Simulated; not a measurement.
# Ti2O3: sliding across a plane

The task, for Ti2O3: slide the crystal rigidly across a (0 0 1) plane.

Method: DFT r2SCAN, scalar-relativistic, plane waves, PAW.

1 further run of the same task is left out (set aside as unsound or not needed). Runs told in other sessions of the task aren't counted.

## Step 1: The structure to begin with

The structure is monoclinic, space group P2_1/m (No. 11). Conventional cell: a = 5.157 Å, b = 3.008 Å, c = 7.227 Å, α = 90.00°, β = 101.90°, γ = 90.00°. Ti (site symmetry m) is surrounded by 6 O at 1.92 to 2.16 Å. Ti (site symmetry m) is surrounded by 6 O at 2.03 to 2.11 Å. O (site symmetry m) has 5 Ti at 2.08 to 2.16 Å in its first shell of neighbours. Around O (site symmetry m) lie 3 Ti at 1.92 to 2.03 Å. O (site symmetry m) is surrounded by 4 Ti at 2.00 to 2.06 Å.

As a file:

```cif
data_structure
_symmetry_space_group_name_H-M 'P 1'
_symmetry_Int_Tables_number 1
_cell_length_a 5.1566
_cell_length_b 3.0078
_cell_length_c 14.3106
_cell_angle_alpha 90.000
_cell_angle_beta 98.745
_cell_angle_gamma 90.000
_cell_volume 219.38
loop_
_atom_site_label
_atom_site_type_symbol
_atom_site_fract_x
_atom_site_fract_y
_atom_site_fract_z
_atom_site_occupancy
Ti1 Ti 0.17161 0.75000 0.33007 1
Ti2 Ti 0.67161 0.75000 0.83007 1
Ti3 Ti 0.74346 0.75000 0.01148 1
Ti4 Ti 0.24346 0.75000 0.51148 1
Ti5 Ti 0.75654 0.25000 0.48852 1
Ti6 Ti 0.25654 0.25000 0.98852 1
Ti7 Ti 0.32839 0.25000 0.16993 1
Ti8 Ti 0.82839 0.25000 0.66993 1
O1 O 0.36564 0.25000 0.42429 1
O2 O 0.86564 0.25000 0.92429 1
O3 O 0.04302 0.25000 0.25321 1
O4 O 0.54302 0.25000 0.75321 1
O5 O 0.90017 0.75000 0.41653 1
O6 O 0.40017 0.75000 0.91653 1
O7 O 0.59983 0.25000 0.08347 1
O8 O 0.09983 0.25000 0.58347 1
O9 O 0.45698 0.75000 0.24679 1
O10 O 0.95698 0.75000 0.74679 1
O11 O 0.13436 0.75000 0.07571 1
O12 O 0.63436 0.75000 0.57571 1
```

It goes back to an entry of the Materials Project, which need not be the stable form.

It is built from the cell relaxed beforehand with the same method (10.97 Å³/atom).

## Step 2: The reference: the undisturbed cell on the scan's mesh

input.yaml reads:

```yaml
crystal:
  lattice:
    - [-5.1565949348, 0.0, 0.0063918556]
    - [0.0, -3.0078148287, 0.0]
    - [2.1933878475, 0.0, 14.141508997]
  atoms:
    - { symbol: Ti, position: [0.1716104662, 0.75, 0.3300708825] }
    - { symbol: Ti, position: [0.6716104662, 0.75, 0.8300708825] }
    - { symbol: Ti, position: [0.7434629788, 0.75, 0.011483512] }
    - { symbol: Ti, position: [0.2434629788, 0.75, 0.511483512] }
    - { symbol: Ti, position: [0.7565370212, 0.25, 0.488516488] }
    - { symbol: Ti, position: [0.2565370212, 0.25, 0.988516488] }
    - { symbol: Ti, position: [0.3283895338, 0.25, 0.1699291175] }
    - { symbol: Ti, position: [0.8283895338, 0.25, 0.6699291175] }
    - { symbol: O, position: [0.3656405899, 0.25, 0.4242920712] }
    - { symbol: O, position: [0.8656405899, 0.25, 0.9242920712] }
    - { symbol: O, position: [0.0430159028, 0.25, 0.2532073242] }
    - { symbol: O, position: [0.5430159028, 0.25, 0.7532073242] }
    - { symbol: O, position: [0.9001694916, 0.75, 0.4165332788] }
    - { symbol: O, position: [0.4001694916, 0.75, 0.9165332788] }
    - { symbol: O, position: [0.5998305084, 0.25, 0.0834667212] }
    - { symbol: O, position: [0.0998305084, 0.25, 0.5834667212] }
    - { symbol: O, position: [0.4569840972, 0.75, 0.2467926758] }
    - { symbol: O, position: [0.9569840972, 0.75, 0.7467926758] }
    - { symbol: O, position: [0.1343594101, 0.75, 0.0757079288] }
    - { symbol: O, position: [0.6343594101, 0.75, 0.5757079288] }
basis:
  ecutwfc: 500
kpoints:
  mp_grid: { grid: [7, 11, 3] }
hamiltonian:
  xc: r2scan
scf:
  occupations: { method: gaussian, width: 0.03 }
output:
  forces: true
  stress: true
  eigenvalues: true
```

On the command line:

```
dft run input.yaml --threads 2 --pin off --max-ram 5120MiB --backend cpu --events-out ev --progress --plain --runs-dir out
```

The program printed, cut to the lines that bear on the results:

```text
Warning: RAYON_NUM_THREADS=2 ignored (pool sized by the plan → 2); use --threads N
[...]
Pseudopotentials: kind: paw
Pseudopotential: Ti, paw, valence charge 12, recommended cutoff 500 eV (meta_gga), Ti.paw
Pseudopotential: O, paw, valence charge 6, recommended cutoff 500 eV (meta_gga), O.paw
Functional definition: r2SCAN
[...]
Crystal: 20 atoms, lattice volume = 219.378 Å³
Basis set: ecut = 500 eV, 5579 PW (Γ), exchange–correlation on 160×96×432 points (64 copies of the dense FFT grid, shifted against one another)
Bands: 104, of which v1, the nominal top of the filled ones, is band 84 counted from 1 (83 counted from 0)
Symmetry: 8 space group operations
[...]
E sigma→0 (E₀):  -26887.905168 eV
Fermi energy:    12.448283 eV
[...]
--- Forces (eV/Å), atoms counted from 1 ---
  atom   1  Ti     0.00324299     0.00000000    -0.00062450
  atom   2  Ti     0.00324299     0.00000000    -0.00062450
  atom   3  Ti    -0.00018516    -0.00000000     0.00366016
  atom   4  Ti    -0.00018516    -0.00000000     0.00366016
  atom   5  Ti     0.00018516     0.00000000    -0.00366016
  atom   6  Ti     0.00018516     0.00000000    -0.00366016
  atom   7  Ti    -0.00324299    -0.00000000     0.00062450
  atom   8  Ti    -0.00324299    -0.00000000     0.00062450
[...]
--- Stress (GPa, compression-positive) ---
        0.006114      -0.000000      -0.001586
       -0.000000       0.002011       0.000000
       -0.001585       0.000000       0.002736
  P = ⅓ Tr σ = 0.0036 GPa (0.036 kbar)
--- Band table (eV; the first three rows and the last of 66) ---
[...]
```

It took 46 s on 2 threads of Intel Xeon 6975P-C (Granite Rapids), shared host; peak memory 1.9 GiB.

The cell is repeated 2 times, 20 atoms in all. Reference values: F = -26887.9052 eV; pressure 0.00 GPa; largest force 0.004 eV/Å; gap on the mesh 0.37 eV.

## Step 3: Next: sliding across a plane

The cut lies on the cell's a–b face, a (0 0 1) plane of area 15.51 Å², between layers 1.22 Å apart (O below, Ti above); the cell is 14.1 Å thick. Vector c is tilted by f times 0·a + 1·b (length 3.008 Å) with the atoms' Cartesian places fixed: one unrelaxed fault per cell.

[end of part 1 of 3]
